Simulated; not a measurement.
**Ge2H3 (doublet): one geometry, many settings**

Aim: run Ge2H3 (doublet) at one geometry under a spread of methods and options, and see what each costs and gives.

Method: the settings change from run to run; program: unnamed code, Gaussian basis.

15 further runs of the same task are left out: 6 that didn't finish, 9 set aside as unsound or not needed.

## 1. The system

The geometry is a PBE0/def2-TZVP stationary point (not a proven minimum). No spin-orbit coupling is included. The filled d shell of Ge may be among the frozen orbitals whatever the setting's name suggests; the logs give the count.

5 atoms, charge 0, spin multiplicity 2.

Atoms are counted from 1 here; the program's logs count them from 0.

Bond lengths: Ge1–Ge2 2.405 Å, Ge1–H3 1.548 Å, Ge1–H4 1.548 Å, Ge2–H5 1.595 Å. Angles: Ge2–Ge1–H3 130.0°, Ge2–Ge1–H4 123.8°, H3–Ge1–H4 106.2°, Ge1–Ge2–H5 87.5°.

## 2. CISD/cc-pVDZ

Input file in.yaml:

```yaml
crystal:
  periodic: [false, false, false]
  atoms:
    - {symbol: Ge, position_ang: [0.000000, 0.013184, 1.181237]}
    - {symbol: Ge, position_ang: [0.000000, -0.034339, -1.223364]}
    - {symbol: H, position_ang: [0.000000, 1.219299, 2.151804]}
    - {symbol: H, position_ang: [0.000000, -1.255242, 2.068613]}
    - {symbol: H, position_ang: [0.000000, 1.560523, -1.184463]}
basis:
  gaussian: {orbitals: cc-pVDZ, point_charges: [{charge: -0.50, position_ang: [4.190, -0.421, 0.754]}]}
magnetization: {spin_polarized: false, initial_magnetization: 1}
correlation: {active_space: {ras: {orbitals: [5, 1, 35], electrons: 11, max_holes: 2, max_particles: 2}, fixed_orbitals: true}}
output: {forces: true}
```

On the command line:

```console
> dft run in.yaml --threads 1 --pin off --events-out ev --progress --plain --max-ram 2393MiB
```

The program printed:

```text
Functional definition: HF
  name "HF"
  cite "Fock, Z. Phys. 61, 126 (1930) doi:10.1007/BF01340294"
  parent pbe
  exchange = exact_x
  correlation = 0
785 factors; integrals over basis functions are off by at most 1.2e-3 eV
mean field evaluation 1: about -112990.8809 eV, gradient 9.6e0 eV
mean field evaluation 2: about -112990.8847 eV, gradient 9.6e0 eV
mean field evaluation 4: about -112991.4964 eV, gradient 1.2e0 eV
mean field evaluation 8: about -112991.5158 eV, gradient 1.0e-2 eV
mean field -112991.51580904 eV, -4152.3616175821 hartree, gradient 2.2e-6 eV, S^2 0.750000; 0 other end points of the search recorded, 0 dependent functions left out
reference -112991.51580904 eV, -4152.3616175821 hartree; 34, 33 occupied and 35, 36 virtual orbitals, 785 factors
state -112996.58730288 eV, -4152.5479915429 hartree
the calculation of the forces begins
Total energy: -112996.58730288 eV, -4152.5479915429 hartree
Atom 0 at     0.000000     0.013184     1.181237 Å, force     0.074920    -0.095056     0.217228 eV/Å
Atom 1 at     0.000000    -0.034339    -1.223364 Å, force     0.003986     0.043561    -0.116522 eV/Å
Atom 2 at     0.000000     1.219299     2.151804 Å, force    -0.000965     0.026048    -0.028416 eV/Å
Atom 3 at     0.000000    -1.255242     2.068613 Å, force    -0.015846    -0.003485    -0.004140 eV/Å
Atom 4 at     0.000000     1.560523    -1.184463 Å, force    -0.003952     0.019893    -0.070444 eV/Å
Dipole moment:     0.129450    -0.020569     0.178017 e Å
```

It took 8 s on 1 thread of Arm Neoverse V2, shared host.

From the report: 80,541 determinants.

## 3. CCSD(T) on ROHF/cc-pVDZ

Input file in.yaml:

```yaml
crystal:
  periodic: [false, false, false]
  atoms:
    - {symbol: Ge, position_ang: [0.000000, 0.013184, 1.181237]}
    - {symbol: Ge, position_ang: [0.000000, -0.034339, -1.223364]}
    - {symbol: H, position_ang: [0.000000, 1.219299, 2.151804]}
    - {symbol: H, position_ang: [0.000000, -1.255242, 2.068613]}
    - {symbol: H, position_ang: [0.000000, 1.560523, -1.184463]}
basis:
  gaussian: {orbitals: cc-pVDZ, fitting: {mean_field: def2-universal-jkfit}}
magnetization: {spin_polarized: false, initial_magnetization: 1}
correlation: {method: ccsd_t, electrons: outside_noble_gas}
```

Launched as before.

The program printed (excerpt; [...] marks lines left out):

```text
Functional definition: HF
  name "HF"
  cite "Fock, Z. Phys. 61, 126 (1930) doi:10.1007/BF01340294"
  parent pbe
[...]
586 factors; integrals over basis functions are off by at most 4.2e-1 eV
[...]
mean field -112991.42338581 eV, -4152.3582210908 hartree, gradient 2.0e-6 eV, S^2 0.750000; 4 other end points of the search recorded, 0 dependent functions left out
[...]
determinant -112991.42338581 eV, -4152.3582210908 hartree, with singles and doubles -112996.97049466 eV, -4152.5620735814 hartree
determinant -112989.73152337 eV, -4152.2960462930 hartree, with singles and doubles -112995.70069552 eV, -4152.5154093234 hartree
determinant -112988.35530266 eV, -4152.2454711147 hartree, with singles and doubles -112994.17734102 eV, -4152.4594270782 hartree
28 core orbitals not correlated: weight in the atoms' cores, before any rotation towards them, 0.999 or more for the frozen orbitals, at most 0.000 for the correlated occupied ones
reference -112991.42338581 eV, -4152.3582210908 hartree; 6, 5 occupied and 35, 36 virtual orbitals, 586 factors
second order -4.44068325 eV of doubles, -0.03577111 eV of singles
cycle   1  -5.54700776 eV  change    1.0e-4 eV  update   6.8e-4
[...]
cycle   7  -5.54696561 eV  change    1.9e-6 eV  update   1.7e-6
perturbative correction -0.17150342 eV, -0.0063026343 hartree
Total energy: -112997.14185483 eV, -4152.5683709513 hartree
```

It took 8.5 s on 1 thread of Arm Neoverse V2, shared host.

From the report: correlation -5.7185 eV; T1 0.018; largest double amplitude 0.06.

## 4. HF/cc-pVDZ

in.yaml: that of step 3 with these lines changed.

```diff
@@ -9,4 +9,5 @@
 basis:
-  gaussian: {orbitals: cc-pVDZ, fitting: {mean_field: def2-universal-jkfit}}
+  gaussian: {orbitals: cc-pVDZ}
 magnetization: {spin_polarized: false, initial_magnetization: 1}
-correlation: {method: ccsd_t, electrons: outside_noble_gas}
+hamiltonian: {xc: hf}
+output: {orbitals: {seedname: orbitals}}
```

The command is unchanged.

The program printed:

```text
Functional definition: HF
  name "HF"
  cite "Fock, Z. Phys. 61, 126 (1930) doi:10.1007/BF01340294"
  parent pbe
  exchange = exact_x
  correlation = 0
785 factors; integrals over basis functions are off by at most 1.2e-3 eV
mean field evaluation 1: about -112990.8085 eV, gradient 9.3e0 eV
mean field evaluation 2: about -112990.8124 eV, gradient 9.4e0 eV
mean field evaluation 4: about -112991.4079 eV, gradient 1.1e0 eV
mean field evaluation 8: about -112991.4257 eV, gradient 8.0e-3 eV
mean field evaluation 16: about -112989.7245 eV, gradient 4.2e-1 eV
mean field -112991.42565385 eV, -4152.3583044400 hartree, gradient 1.1e-5 eV, S^2 0.750000; 0 other end points of the search recorded, 0 dependent functions left out
reference -112991.42565385 eV, -4152.3583044400 hartree; 34, 33 occupied and 35, 36 virtual orbitals, 785 factors
Total energy: -112991.42565385 eV, -4152.3583044400 hartree
```

It took 1.7 s on 1 thread of Arm Neoverse V2, shared host.

## 5. CISD/cc-pVDZ

in.yaml: that of step 4 with these lines changed.

```diff
@@ -11,3 +11,4 @@
 magnetization: {spin_polarized: false, initial_magnetization: 1}
-hamiltonian: {xc: hf}
-output: {orbitals: {seedname: orbitals}}
+correlation: {active_space: {ras: {orbitals: [5, 1, 35], electrons: 11, max_holes: 2, max_particles: 2}, fixed_orbitals: true}}
+accuracy: high
+output: {forces: true}
```

Same command.

The program printed (excerpt; [...] marks lines left out):

```text
Functional definition: HF
  name "HF"
  cite "Fock, Z. Phys. 61, 126 (1930) doi:10.1007/BF01340294"
  parent pbe
[...]
1482 factors; integrals over basis functions are off by at most 4.4e-9 eV
[...]
mean field -112991.42580552 eV, -4152.3583100138 hartree, gradient 7.4e-8 eV, S^2 0.750000; 3 other end points of the search recorded, 0 dependent functions left out
reference -112991.42580552 eV, -4152.3583100138 hartree; 34, 33 occupied and 35, 36 virtual orbitals, 1482 factors
state -112996.49952767 eV, -4152.5447658635 hartree
[...]
Total energy: -112996.49952767 eV, -4152.5447658635 hartree
Atom 0 at     0.000000     0.013184     1.181237 Å, force    -0.000000    -0.053632     0.332868 eV/Å
Atom 1 at     0.000000    -0.034339    -1.223364 Å, force    -0.000000     0.062579    -0.224123 eV/Å
Atom 2 at     0.000000     1.219299     2.151804 Å, force    -0.000000     0.017386    -0.036923 eV/Å
Atom 3 at     0.000000    -1.255242     2.068613 Å, force     0.000000    -0.012942    -0.011224 eV/Å
Atom 4 at     0.000000     1.560523    -1.184463 Å, force    -0.000000    -0.013390    -0.060597 eV/Å
Dipole moment:     0.000000     0.000821     0.114153 e Å
```

Run time: 16 s. Hardware: 1 thread of Arm Neoverse V2, shared host; peak memory 0.31 GiB.

From the report: 45,386 determinants.

## 6. MP2 on UHF/6-31G

in.yaml: that of step 5 with these lines changed.

```diff
@@ -9,6 +9,5 @@
 basis:
-  gaussian: {orbitals: cc-pVDZ}
-magnetization: {spin_polarized: false, initial_magnetization: 1}
-correlation: {active_space: {ras: {orbitals: [5, 1, 35], electrons: 11, max_holes: 2, max_particles: 2}, fixed_orbitals: true}}
-accuracy: high
+  gaussian: {orbitals: 6-31G}
+magnetization: {spin_polarized: true, initial_magnetization: 1}
+correlation: {method: mp2, electrons: outside_noble_gas}
 output: {forces: true}
```

Launched as before.

The program printed (excerpt; [...] marks lines left out):

```text
Functional definition: HF
  name "HF"
  cite "Fock, Z. Phys. 61, 126 (1930) doi:10.1007/BF01340294"
  parent pbe
[...]
596 factors; integrals over basis functions are off by at most 4.9e-4 eV
[...]
mean field -112974.26911859 eV, -4151.7278133982 hartree, gradient 2.1e-6 eV, S^2 0.759431; 2 other end points of the search recorded, 0 dependent functions left out
28 core orbitals not correlated: weight in the atoms' cores, before any rotation towards them, 0.998 or more for the frozen orbitals, at most 0.001 for the correlated occupied ones
reference -112974.26911859 eV, -4151.7278133982 hartree; 6, 5 occupied and 30, 31 virtual orbitals, 596 factors
second order -2.46592414 eV of doubles, -0.00000000 eV of singles
[...]
Total energy: -112976.73504273 eV, -4151.8184344390 hartree
Atom 0 at     0.000000     0.013184     1.181237 Å, force    -0.000000    -0.078511     0.563174 eV/Å
Atom 1 at     0.000000    -0.034339    -1.223364 Å, force    -0.000000    -0.255265    -0.587356 eV/Å
Atom 2 at     0.000000     1.219299     2.151804 Å, force    -0.000000     0.178439     0.058685 eV/Å
Atom 3 at     0.000000    -1.255242     2.068613 Å, force     0.000000    -0.162173     0.054462 eV/Å
Atom 4 at     0.000000     1.560523    -1.184463 Å, force     0.000000     0.317510    -0.088965 eV/Å
Dipole moment:    -0.000000     0.044781     0.130825 e Å
```

Wall time 3.6 s (1 thread of Arm Neoverse V2, shared host).

From the report: ⟨S²⟩ of the determinant 0.759 (pure doublet: 0.75).

## 7. BCCD(T) on ROHF/cc-pVDZ

in.yaml: that of step 6 with these lines changed.

```diff
@@ -9,5 +9,5 @@
 basis:
-  gaussian: {orbitals: 6-31G}
-magnetization: {spin_polarized: true, initial_magnetization: 1}
-correlation: {method: mp2, electrons: outside_noble_gas}
-output: {forces: true}
+  gaussian: {orbitals: cc-pVDZ}
+magnetization: {spin_polarized: false, initial_magnetization: 1}
+hamiltonian: {pseudopotentials: {relativity: scalar}}
+correlation: {method: bccd_t, electrons: outside_noble_gas, diis_vectors: 12}
```

Same command.

The program printed (excerpt; [...] marks lines left out):

```text
Functional definition: HF
  name "HF"
  cite "Fock, Z. Phys. 61, 126 (1930) doi:10.1007/BF01340294"
  parent pbe
[...]
786 factors; integrals over basis functions are off by at most 1.2e-3 eV
[...]
mean field -113922.92775209 eV, -4186.5903751555 hartree, gradient 7.3e-6 eV, S^2 0.750000; 2 other end points of the search recorded, 0 dependent functions left out
determinant -113922.92775209 eV, -4186.5903751555 hartree, with singles and doubles -113928.49029084 eV, -4186.7947946840 hartree
determinant -113921.12956409 eV, -4186.5242929652 hartree, with singles and doubles -113927.13780046 eV, -4186.7450915794 hartree
determinant -113919.89444124 eV, -4186.4789030379 hartree, with singles and doubles -113925.73105431 eV, -4186.6933946118 hartree
28 core orbitals not correlated: weight in the atoms' cores, before any rotation towards them, 0.999 or more for the frozen orbitals, at most 0.000 for the correlated occupied ones
reference -113922.92775209 eV, -4186.5903751555 hartree; 6, 5 occupied and 35, 36 virtual orbitals, 786 factors
second order -4.46515545 eV of doubles, -0.03547894 eV of singles
cycle   1  -5.55881924 eV  change    3.7e-3 eV  update   3.9e-3
[...]
cycle   8  -5.55746500 eV  change   -2.9e-7 eV  update   1.1e-5
perturbative correction -0.17935536 eV, -0.0065911880 hartree
Total energy: -113928.66457245 eV, -4186.8011994151 hartree
Relativity: scalar
```

Wall time 7.5 s (1 thread of Arm Neoverse V2, shared host).

From the report: correlation -5.7368 eV; largest double amplitude 0.06.

## 8. The runs in one table

Where basis and cores are those of an earlier UCCSDT(Q)/cc-pVDZ run (-112997.1937 eV), and the state is the same kind, the miss against it is given.

| level | correlated | functions | energy (eV) | from UCCSDT(Q) (meV) | time |
| --- | --- | --- | --- | --- | --- |
| CISD/cc-pVDZ (beside a point charge) | outside noble gas | 69 | -112996.5873 |  | 8 s |
| CCSD(T) on ROHF/cc-pVDZ | outside noble gas | 69 | -112997.1419 | 51.9 | 8.5 s |
| HF/cc-pVDZ |  | 69 | -112991.4257 | 5768.1 | 1.7 s |
| CISD/cc-pVDZ | outside noble gas | 69 | -112996.4995 | 694.2 | 16 s |
| MP2 on UHF/6-31G | outside noble gas | 64 | -112976.7350 |  | 3.6 s |
| BCCD(T) on ROHF/cc-pVDZ (relativity set) | outside noble gas | 69 | -113928.6646 |  | 7.5 s |

## 9. What came out

| quantity | value |
| --- | --- |
| runs | 6 |
| quickest | HF/cc-pVDZ, 1.7 s |
| slowest | CISD/cc-pVDZ, 16 s |

In words: Total energies in different bases, with other cores or another treatment of relativity can't be set against each other. CISD/cc-pVDZ took 9 times as long as HF/cc-pVDZ; the jobs differ in more than the method. Among the correlated runs with a miss given, it spans +52 to +694 meV. Hartree-Fock, CASSCF and CASCI lack dynamic correlation by design.
